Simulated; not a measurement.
# Ti2Co: substituted relatives, part 2 of 3

The structure type of Ti2Co is kept and its elements are changed: Co → Mn. Wanted are volume, gap and formation energy of each.

DFT r2SCAN, scalar-relativistic, plane waves, PAW.

### Step 4. Relaxing cell and atoms (Ti2Mn)

Input file input.yaml:

```yaml
crystal:
  lattice:
    - [0.0, 3.6354469059, 3.6354469059]
    - [3.6354469059, 0.0, 3.6354469059]
    - [3.6354469059, 3.6354469059, 0.0]
  atoms:
    - { symbol: Ti, position: [0.125, 0.125, 0.125], spin: -1.27 }
    - { symbol: Ti, position: [0.625, 0.125, 0.125], spin: -1.27 }
    - { symbol: Ti, position: [0.125, 0.125, 0.625], spin: -1.27 }
    - { symbol: Ti, position: [0.125, 0.625, 0.125], spin: -1.27 }
    - { symbol: Mn, position: [0.5, 0.5, 0.5], spin: 4.08 }
    - { symbol: Mn, position: [0.75, 0.75, 0.75], spin: 4.08 }
basis:
  ecutwfc: 500
kpoints:
  mp_grid: { grid: [8, 8, 8] }
hamiltonian:
  xc: r2scan
scf:
  occupations: { method: gaussian, width: 0.1 }
output:
  forces: true
  stress: true
  eigenvalues: true
  populations: true
  write_density: true
  write_potential: true
  elf: true
  volumetric_format: npy
magnetization:
  spin_polarized: true
relax:
  adjacent_minimum: "off"
  f_tol: 0.01
  max_steps: 60
  cell: { stress_tol: 0.1 }
```

The run is started by

```console
$ dft run input.yaml --threads 1 --pin off --max-ram 2560MiB --backend cpu --events-out ev --progress --plain --runs-dir out
```

The log of the run:

```text
Warning: RAYON_NUM_THREADS=1 ignored (pool sized by the plan → 1); use --threads N
Engine: dft, aarch64-unknown-linux-gnu
Pseudopotentials: kind: paw
Pseudopotential: Ti, paw, valence charge 12, recommended cutoff 500 eV (meta_gga), Ti.paw
Pseudopotential: Mn, paw, valence charge 15, recommended cutoff 500 eV (meta_gga), Mn.paw
Functional definition: r2SCAN
  parameter k0 = 0.174
  parameter k1 = 0.065
  parameter a1 = 4.9479
  exchange = r2scan_x(k0 = k0, k1 = k1, a1 = a1)
  correlation = r2scan_c
Crystal: 6 atoms, lattice volume = 96.096 Å³
Basis set: ecut = 500 eV, 2421 PW (Γ), exchange–correlation on 160×160×160 points (64 copies of the dense FFT grid, shifted against one another)
Bands: 55, of which v1, the nominal top of the filled ones, is band 39 counted from 1 (38 counted from 0)
Symmetry: 48 space group operations
Space group: Fd-3m (ITA 227), of the structure as read, at distance tolerance 4.6e-5 Å
Magnetic group: BNS 227.128 (UNI 1630), of the structure as read, at distance tolerance 4.6e-5 Å
k-points: 29 of 512
Non-local potential: Ti, projectors of the file, l = 0: 3, l = 1: 2, l = 2: 3, l = 3: 1
Non-local potential: Mn, projectors of the file, l = 0: 3, l = 1: 2, l = 2: 3, l = 3: 1
PAW form: soft (Blöchl's): semilocal exchange-correlation on the pseudo side does not see the compensation charge
PAW frozen core: Ti, regenerated for the run's functional (the file was generated under x = pbe(κ = 0.804, μ = 0.2195149727645171), c = pbe(β = 0.06672455060314922))
PAW frozen core: Mn, regenerated for the run's functional (the file was generated under x = pbe(κ = 0.804, μ = 0.2195149727645171), c = pbe(β = 0.06672455060314922))
PAW one-centre angular grid: Ti, 590 points (default); XC on 160 Gauss nodes
PAW one-centre angular grid: Mn, 590 points (default); XC on 160 Gauss nodes
Initial density: superposition of atomic densities (chi_scale 0.1, normalization cell)
Starting moments: Σ|m| = 13.24 μB on 6 of 6 sites
Initial wavefunctions: pseudopotential atomic-orbital guess
Functional: x = r2scan, c = r2scan; τ floored in thin density (d = 2e-4 eV/Å³)
SCF iter   1: F=—  HF=-17821.898798 eV  |F-HF|=—  |Δ(HF+E_count)|=         —  Δρ=3.35e-2 (↑3.13e-2 ↓3.35e-2)  dr2=3.72e0  dr2_τ=3.14e-2  dr2_m=2.96e-1  M=2.743 μB ∫|m|=12.279 μB  β_m=1.00  ethr=3.10e-3  ⟨swp⟩=3.9  Hψ=9645  notcnv=0
Mixer restart at iter 1: flushing history
preconditioner: auto → Kerker (q_TF=auto, 2.635 Å⁻¹)  [metal: Δε(μ)=0.005 eV  Ē_g=5.006 eV  σ=0.100 eV  W_gap=0.03  n_scr=26 (ndim 8)  ℏωp=20.7 eV  f_vac=0.000  D(μ)=9.08/eV (n_scr^D=112)]
spin=Collinear: Kerker preconditioning applied to the charge; magnetization (m = ρ↑ − ρ↓) channel mixes plain (no charge-response kernel on spin).
SCF iter   2: F=—  HF=-17822.545131 eV  |F-HF|=—  |Δ(HF+E_count)|=   6.46e-1  Δρ=1.85e-2 (↑1.61e-2 ↓1.85e-2)  dr2=1.52e0  dr2_τ=5.36e-3  dr2_m=3.86e-2  M=2.246 μB ∫|m|=12.876 μB  β_m=1.00  ethr=3.10e-3  ⟨swp⟩=2.3  Hψ=5199  notcnv=0  defer=501  κ⁻¹=1.0e0(r=1)
SCF iter   3: F=—  HF=-17823.185800 eV  |F-HF|=—  |Δ(HF+E_count)|=   6.41e-1  Δρ=1.01e-2 (↑1.01e-2 ↓9.73e-3)  dr2=5.95e-1  dr2_τ=2.26e-3  dr2_m=1.96e-3  M=1.867 μB ∫|m|=13.395 μB  β_m=1.00  ethr=1.95e-3  ⟨swp⟩=2.0  Hψ=4070  notcnv=0  defer=501  κ⁻¹=1.5e-1(r=2)
SCF iter   4: F=—  HF=-17823.529045 eV  |F-HF|=—  |Δ(HF+E_count)|=   3.43e-1  Δρ=6.46e-3 (↑5.99e-3 ↓6.46e-3)  dr2=2.05e-1  dr2_τ=2.18e-3  dr2_m=2.99e-3  M=1.681 μB ∫|m|=13.646 μB  β_m=1.00  ethr=7.62e-4  ⟨swp⟩=2.1  Hψ=4346  notcnv=0  defer=504  κ⁻¹=1.9e-2(r=3)
SCF iter   5: F=—  HF=-17823.620365 eV  |F-HF|=—  |Δ(HF+E_count)|=         —  Δρ=2.44e-3 (↑2.44e-3 ↓2.15e-3)  dr2=1.90e-2  dr2_τ=1.69e-4  dr2_m=9.79e-4  M=1.608 μB ∫|m|=13.686 μB  β_m=1.00  ethr=2.62e-4  ⟨swp⟩=2.1  Hψ=4875  notcnv=0  defer=500
Mixer restart at iter 5: flushing history
SCF iter   6: F=—  HF=-17823.625052 eV  |F-HF|=—  |Δ(HF+E_count)|=   4.69e-3  Δρ=2.10e-3 (↑1.35e-3 ↓2.10e-3)  dr2=8.06e-3  dr2_τ=1.33e-4  dr2_m=4.71e-4  M=1.524 μB ∫|m|=13.707 μB  β_m=1.00  ethr=2.43e-5  ⟨swp⟩=1.7  Hψ=3398  notcnv=0  defer=500  κ⁻¹=1.0e0(r=1)
SCF iter   7: F=—  HF=-17823.633167 eV  |F-HF|=—  |Δ(HF+E_count)|=   8.11e-3  Δρ=1.70e-3 (↑9.61e-4 ↓1.70e-3)  dr2=4.67e-3  dr2_τ=6.67e-5  dr2_m=4.06e-4  M=1.444 μB ∫|m|=13.715 μB  β_m=1.00  ethr=1.03e-5  ⟨swp⟩=1.5  Hψ=3389  notcnv=0  defer=500  κ⁻¹=6.5e-2(r=2)
SCF iter   8: F=—  HF=-17823.641048 eV  |F-HF|=—  |Δ(HF+E_count)|=   7.88e-3  Δρ=9.04e-4 (↑6.90e-4 ↓9.04e-4)  dr2=2.44e-3  dr2_τ=1.49e-5  dr2_m=9.94e-5  M=1.385 μB ∫|m|=13.714 μB  β_m=1.00  ethr=5.98e-6  ⟨swp⟩=2.1  Hψ=3875  notcnv=0  defer=500  κ⁻¹=1.0e-2(r=3)
SCF iter   9: F=—  HF=-17823.645575 eV  |F-HF|=—  |Δ(HF+E_count)|=   4.53e-3  Δρ=3.45e-4 (↑3.30e-4 ↓3.45e-4)  dr2=4.24e-4  dr2_τ=4.22e-6  dr2_m=8.18e-6  M=1.338 μB ∫|m|=13.722 μB  β_m=1.00  ethr=3.13e-6  ⟨swp⟩=2.0  Hψ=4126  notcnv=0  defer=502  κ⁻¹=1.4e-3(r=4)
SCF iter  10: F=—  HF=-17823.645799 eV  |F-HF|=—  |Δ(HF+E_count)|=   2.24e-4  Δρ=1.96e-4 (↑1.96e-4 ↓1.40e-4)  dr2=6.24e-5  dr2_τ=1.23e-6  dr2_m=2.87e-6  M=1.317 μB ∫|m|=13.732 μB  β_m=1.00  ethr=5.44e-7  ⟨swp⟩=2.0  Hψ=5564  notcnv=0  defer=497  κ⁻¹=6.8e-4(r=5)
SCF iter  11: F=—  HF=-17823.645861 eV  |F-HF|=—  |Δ(HF+E_count)|=   6.23e-5  Δρ=6.83e-5 (↑6.83e-5 ↓5.68e-5)  dr2=9.41e-6  dr2_τ=1.87e-7  dr2_m=4.75e-7  M=1.323 μB ∫|m|=13.730 μB  β_m=1.00  ethr=8.00e-8  ⟨swp⟩=2.0  Hψ=5330  notcnv=0  defer=497  κ⁻¹=8.3e-5(r=6)
SCF iter  12: F=—  HF=-17823.645880 eV  |F-HF|=—  |Δ(HF+E_count)|=   1.88e-5  Δρ=4.33e-5 (↑4.33e-5 ↓3.49e-5)  dr2=2.55e-6  dr2_τ=5.71e-8  dr2_m=1.08e-7  M=1.326 μB ∫|m|=13.728 μB  β_m=1.00  ethr=1.21e-8  ⟨swp⟩=2.0  Hψ=5471  notcnv=0  defer=497  κ⁻¹=2.5e-5(r=7)
SCF iter  13: F=—  HF=-17823.645887 eV  |F-HF|=—  |Δ(HF+E_count)|=   6.83e-6  Δρ=1.49e-5 (↑1.49e-5 ↓1.29e-5)  dr2=3.91e-7  dr2_τ=6.05e-9  dr2_m=3.37e-8  M=1.325 μB ∫|m|=13.729 μB  β_m=1.00  ethr=3.27e-9  ⟨swp⟩=2.0  Hψ=5424  notcnv=0  defer=497  κ⁻¹=4.6e-6(r=8)
SCF iter  14: F=—  HF=-17823.645887 eV  |F-HF|=—  |Δ(HF+E_count)|=   6.31e-8  Δρ=9.94e-6 (↑8.32e-6 ↓9.94e-6)  dr2=1.44e-7  dr2_τ=3.24e-9  dr2_m=1.80e-8  M=1.325 μB ∫|m|=13.729 μB  β_m=1.00  ethr=5.02e-10  ⟨swp⟩=2.0  Hψ=4772  notcnv=0  defer=497  κ⁻¹=5.5e-6(r=8)
SCF iter  15: F=—  HF=-17823.645887 eV  |F-HF|=—  |Δ(HF+E_count)|=   1.36e-7  Δρ=5.14e-6 (↑5.14e-6 ↓3.98e-6)  dr2=3.77e-8  dr2_τ=6.03e-10  dr2_m=2.27e-9  M=1.324 μB ∫|m|=13.730 μB  β_m=1.00  ethr=1.84e-10  ⟨swp⟩=2.0  Hψ=5488  notcnv=0  defer=497  κ⁻¹=1.4e-6(r=8)
SCF iter  16: F=-17823.645887 eV  HF=-17823.645887 eV  |F-HF|=2.01e-8  |Δ(HF+E_count)|=   4.95e-8  Δρ=3.49e-6 (↑3.49e-6 ↓2.91e-6)  dr2=6.07e-8  dr2_τ=2.73e-10  dr2_m=8.15e-10  M=1.324 μB ∫|m|=13.730 μB  ethr=4.84e-11  ⟨swp⟩=10.7  Hψ=19149  notcnv=0
SCF 1 converged in 16 iterations: F = -17823.645887 eV  dr2 = 6.07e-8
relax step   1: F+E_penalty+E_count = -17823.64588728 eV  Δ(F+E_penalty+E_count) = +0.000e0 eV  max|allowed force component| = 1.735e-18 eV/Å  Δτ_max = 0.0000 Å  P = +7.356 GPa  Ω = 96.096 Å³  (16 SCF iters, dr2 threshold 1.00e-7 eV, accepted)
[... 25 lines left out ...]
relax step   2: F+E_penalty+E_count = -17823.84234356 eV  Δ(F+E_penalty+E_count) = -1.965e-1 eV  max|allowed force component| = 9.035e-18 eV/Å  Δτ_max = 0.0000 Å  P = +1.426 GPa  Ω = 103.563 Å³  energy of the carried Pulay correction = -4.535e-3 eV  (14 SCF iters, dr2 threshold 6.00e-7 eV, accepted)
[... 17 lines left out ...]
relax step   3: F+E_penalty+E_count = -17823.85014993 eV  Δ(F+E_penalty+E_count) = -7.806e-3 eV  max|allowed force component| = 1.058e-17 eV/Å  Δτ_max = 0.0000 Å  P = +0.048 GPa  Ω = 105.534 Å³  energy of the carried Pulay correction = -5.677e-3 eV  (10 SCF iters, dr2 threshold 6.00e-7 eV, accepted)
[... 19 lines left out ...]
relax step   4: F+E_penalty+E_count = -17823.85678628 eV  Δ(F+E_penalty+E_count) = -6.636e-3 eV  max|allowed force component| = 1.043e-17 eV/Å  Δτ_max = 0.0000 Å  P = +0.077 GPa  Ω = 105.534 Å³  stress off target by 7.72e-2 GPa  SCF on the basis re-selected at this cell (its energy is not comparable with the rows above)  (14 SCF iters)
basis re-selected at this cell: Δ(F+E_penalty+E_count) = -6.636e-3 eV, ΔP = +0.029 GPa vs the last step (what re-selecting the basis moved, of the pressure what is left beyond the Pulay correction that the steps carried, after the strain that the cell walked since its last selection, with what the two solves' SCF thresholds leave and, on support functions, any second-order correction that the steps lacked; it is no measure of the basis error at this ecutwfc). This SCF's stress stands 7.72e-2 GPa from its target on what of the cell is left free (relax.cell.stress_tol is 1.00e-1 GPa) and its largest allowed force component is 1.04e-17 eV/Å (relax.f_tol is 1.00e-2 eV/Å): within both
SCF converged after 14 iterations
Stability not checked: this state was not tested for a lower state beside it, because the mixer in use, unlike msr1, does not test its closes by its own steps (another_mixer; see scf.mixing.algorithm and scf.lower_state_search)
Magnetization: 1.1913 μB (39.5956 up, 38.4044 down)
Absolute magnetization: 14.9341 μB (∫|ρ↑−ρ↓|, with the PAW one-centre terms)
Spin contamination: 6.2566 ħ² per cell (⟨S²⟩ above its minimum at these occupations)
Per-site moments (μB) at R_I (Å): [(-1.2197042829721982, 1.0940327988260092), (-1.2197042829721987, 1.094032798826009), (-1.219704282972199, 1.094032798826009), (-1.2197042829721982, 1.094032798826009), (3.98454880250813, 1.282867170344312), (3.9845488025081317, 1.282867170344312)]
Free energy (F): -17823.856786 eV
Harris-Foulkes:  -17823.856786 eV  (|F-HF|=2.91e-11)
Internal energy: -17823.817010 eV  (E = F + TS)
E sigma→0 (E₀):  -17823.836898 eV
Entropy (-TS):   -0.039776 eV (-6.629 meV/atom)
Fermi energy:    12.560917 eV
--- Per-component energies (eV) ---
  E_band       = -1294.098188
  E_kinetic    = 1693.560824
  E_local      = -7577.100958  (includes V_loc(G=0)·N_el)
  E_nonlocal   = 532.843650
  E_hartree    = 3107.108012
  E_xc         = -587.394108
  E_vxc        = -850.924373  (∫ρ·V_xc dr)
  E_paw        = -6858.974359  (= ΣΔE_a)
  E_vpaw       = -1366.699527  (= ΣTr[D̂ρ^β])
  E_aug_tail   = 0.000324  (compensation charges beyond the density's cutoff)
  E_vtau       = 60.006047  (kinetic-family band-sum trace: ∫τ·v_τ [+ j·A + Jᵃ·Aᵃ] dr)
  E_ewald      = -8132.280481
  E_core_change = -1.579915  (= ΣΔE_core)
  E_smearing   = -0.039776  (= −TS)
  E_closure    = 0.000000  (closes the sum)
  Σ components = -17823.856786   (vs F -17823.856786, Δ=0.00e0)
--- Forces (eV/Å), atoms counted from 1 ---
  atom   1  Ti     0.00000000    -0.00000000    -0.00000000
  atom   2  Ti     0.00000000    -0.00000000     0.00000000
  atom   3  Ti     0.00000000    -0.00000000    -0.00000000
  atom   4  Ti     0.00000000     0.00000000    -0.00000000
  atom   5  Mn    -0.00000000    -0.00000000    -0.00000000
  atom   6  Mn     0.00000000     0.00000000     0.00000000
  max |Σ_I F_I| component: 2.89e-19 eV/Å
--- Stress (GPa, compression-positive) ---
        0.077152       0.000000       0.000000
        0.000000       0.077152       0.000000
        0.000000       0.000000       0.077152
  P = ⅓ Tr σ = 0.0772 GPa (0.772 kbar)
--- Band table (eV; the first three rows and the last of 58) ---
  k-point 0 ↑: bands = ["-72.3404", "-72.3379", "-45.5135", "-45.2819", "-45.2819", "-45.2819", "-39.7862", "-39.7862", "-39.7862", "-39.7751", "-39.7751", "-39.7751", "-21.4622", "-20.9013", "-20.9013", "-20.9013", "-20.7459", "-20.7459", "-20.3320", "-20.3320", "-20.3320", "-20.1197", "-20.1197", "-20.1197", "6.1918", "9.2085", "9.2085", "9.2085", "9.2565", "9.2565", "9.5350", "9.6879", "9.6879", "9.6879", "9.9095", "9.9095", "11.3623", "11.3623", "11.3623", "12.8705", "12.8705", "12.8705", "13.7704", "13.7704", "15.0383", "15.5151", "15.5151", "15.5151", "16.2255", "16.2255", "16.2255", "16.3096", "16.3096", "16.3096", "16.5375"]
[... 3 lines left out ...]
--- Relaxed structure (3 steps of the walk, 3 accepted, 1 SCFs on fresh bases) ---
  F+E_penalty+E_count = -17823.85678628 eV   max|allowed force component| = 1.043e-17 eV/Å   (the final SCF, on the basis selected at the relaxed cell)
  cell:  # Å, volume = 105.5344 Å³
    - [-7.205174515266421e-34, 3.750778234619971, 3.750778234619971]
    - [3.750778234619971, -2.874108287305169e-34, 3.750778234619971]
    - [3.750778234619971, 3.750778234619971, -6.114446439474709e-34]
  atoms:
    - { symbol: Ti, position: [0.12499999999999999, 0.12499999999999999, 0.12499999999999999] }
    - { symbol: Ti, position: [0.6249999999999999, 0.125, 0.125] }
    - { symbol: Ti, position: [0.12499999999999999, 0.12499999999999999, 0.6249999999999999] }
    - { symbol: Ti, position: [0.125, 0.6249999999999999, 0.125] }
    - { symbol: Mn, position: [0.49999999999999994, 0.49999999999999994, 0.49999999999999994] }
    - { symbol: Mn, position: [0.7499999999999999, 0.7499999999999999, 0.7499999999999999] }
--- Löwdin populations: 6 sites ---
  site symbol       q [e]    m [muB]
     0     Ti     11.9740    -1.6948
     1     Ti     11.9740    -1.6948
     2     Ti     11.9740    -1.6948
     3     Ti     11.9740    -1.6948
     4     Mn     14.4288     4.1432
     5     Mn     14.4288     4.1432
  spilling = 0.015981 (of n_electrons = 78.000000)
```

It took 4.8 min on 1 thread of Arm Neoverse V2, shared host; peak memory 0.86 GiB.

Step by step:

```
step  E - E(step 1) (eV/cell)  largest force component (eV/Å)  pressure (GPa)  volume (Å³)
   1                   0.0000                          0.0000            7.36        96.10
   2                  -0.1965                          0.0000            1.43       103.56
   3                  -0.2043                          0.0000            0.05       105.53
   4                  -0.2109                          0.0000            0.08       105.53
```

Step 1 is the start. Step 4 repeats the geometry before it on a plane-wave basis chosen anew for that cell, so its energy need not be comparable with the rows above.

Lengths and angles in the start's conventional setting:

|  | before | after | change |
| --- | --- | --- | --- |
| a (Å) | 7.271 | 7.502 | +3.2 % |
| b (Å) | 7.271 | 7.502 | +3.2 % |
| c (Å) | 7.271 | 7.502 | +3.2 % |
| volume (Å³/atom) | 16.02 | 17.59 | +9.8 % |
| shortest distance (Å) | 2.571 | 2.652 | +3.2 % |
| space group (0.01 Å) | Fd-3m | Fd-3m | same |

Forces and stress were held to the start's 48 operations: a distortion of lower symmetry was not tested.

Per atom:

```csv
atom,moment in the atom's sphere (μB),Löwdin electrons
Ti1,-1.22,11.97
Ti2,-1.22,11.97
Ti3,-1.22,11.97
Ti4,-1.22,11.97
Mn5,3.98,14.43
Mn6,3.98,14.43
```

The Löwdin counts miss 1.25 of the 78 electrons, which the atomic orbitals do not span, so they are no charges.

The maps below are laid out on this run's own conventional cell (a, b, c = 7.502, 7.502, 7.502 Å).

Density in a lattice plane of the grid's cell (edges 7.50 and 7.50 Å, at 0.125 of the third edge), which holds Ti.

Ten even steps from '0' (0.14 e/Å³) to '9' (9.38 e/Å³):
```
000000000000000000002420
000000000000000000027972
000000000000000000027972
000000000000000000002420
000000000000000000000000
000000000000002420000000
000000000000027972000000
000000000000027972000000
000000000000002420000000
000000000000000000000000
000000002420000000000000
000000027972000000000000
000000027972000000000000
000000002420000000000000
000000000000000000000000
002420000000000000000000
027972000000000000000000
027972000000000000000000
002420000000000000000000
000000000000000000000000
```
Columns run along the first of these edges and rows up along the second, over one cell in 24 and 20 even steps from the bottom left corner. Atoms in the plane (fractional): Ti at (0.12, 0.12), Ti at (0.62, 0.62), Ti at (0.37, 0.37), Ti at (0.87, 0.87).

ELF in the same plane.

Values, 12 rows by 12 columns:
```
0.17 0.50 0.52 0.46 0.40 0.20 0.17 0.38 0.51 0.17 0.56 0.56
0.13 0.52 0.38 0.18 0.20 0.40 0.46 0.51 0.49 0.21 0.53 0.56
0.20 0.46 0.18 0.18 0.18 0.46 0.20 0.16 0.21 0.22 0.21 0.17
0.46 0.40 0.20 0.18 0.38 0.52 0.13 0.56 0.53 0.21 0.49 0.51
0.17 0.20 0.40 0.46 0.52 0.50 0.17 0.56 0.56 0.16 0.51 0.38
0.19 0.17 0.46 0.20 0.13 0.17 0.24 0.17 0.13 0.20 0.46 0.17
0.17 0.38 0.51 0.17 0.56 0.56 0.17 0.50 0.52 0.46 0.40 0.20
0.46 0.51 0.49 0.21 0.53 0.56 0.13 0.52 0.38 0.18 0.20 0.40
0.20 0.16 0.21 0.22 0.21 0.17 0.20 0.46 0.18 0.18 0.18 0.46
0.13 0.56 0.53 0.21 0.49 0.51 0.46 0.40 0.20 0.18 0.38 0.52
0.17 0.56 0.56 0.16 0.51 0.38 0.17 0.20 0.40 0.46 0.52 0.50
0.24 0.17 0.13 0.20 0.46 0.17 0.19 0.17 0.46 0.20 0.13 0.17
```
Columns run along the first of these edges and rows up along the second, over one cell in 12 and 12 even steps from the bottom left corner. Atoms in the plane (fractional): Ti at (0.12, 0.12), Ti at (0.62, 0.62), Ti at (0.37, 0.37), Ti at (0.87, 0.87).

Both are smooth fields of the valence electrons: close to the nuclei they are not physical.

Spin density (up less down) in a lattice plane of the grid's cell (edges 7.50 and 7.50 Å, at 0.125 of the third edge), which holds Ti.

Ten even steps from ' ' (-0.85 e/Å³) to '@' (0.21 e/Å³):
```
**##############%%%%%%@@@@@@%%%%########**++==**
############%%%%%%%%%%%%%%%%%%########**::  ..++
########%%%%%%%%%%%%%%%%%%############++::  ::**
######%%%%@@@@@@%%%%%%##############****++==**##
######%%%%@@@@@@%%%%############****##****######
####%%%%%%@@@@@@%%%%########**==++****##########
%%%%%%%%%%%%%%%%%%########**::  ::++############
%%%%%%%%%%%%%%############++..  ::**########%%%%
@@@@%%%%%%##############****==++**########%%%%@@
@@@@%%%%##############**##**##############%%%%@@
@@@@%%%%########**++==****##############%%%%%%@@
%%%%%%########**::  ..++############%%%%%%%%%%%%
%%############++::  ::**########%%%%%%%%%%%%%%%%
############****++==**########%%%%@@@@@@%%%%%%##
########****##****############%%%%@@@@@@%%%%####
####**==++****##############%%%%%%@@@@@@%%%%####
##**::  ::++############%%%%%%%%%%%%%%%%%%######
##++..  ::**########%%%%%%%%%%%%%%%%%%##########
****==++**########%%%%@@@@@@%%%%%%##############
##**##############%%%%@@@@@@%%%%##############**
```
Columns run along the first of these edges and rows up along the second, over one cell in 24 and 20 even steps from the bottom left corner. Atoms in the plane (fractional): Ti at (0.12, 0.12), Ti at (0.62, 0.62), Ti at (0.37, 0.37), Ti at (0.87, 0.87).

The highest ELF values outside the cores: 0.67 between the atoms, 1.6 Å from Ti.

[end of part 2 of 3]
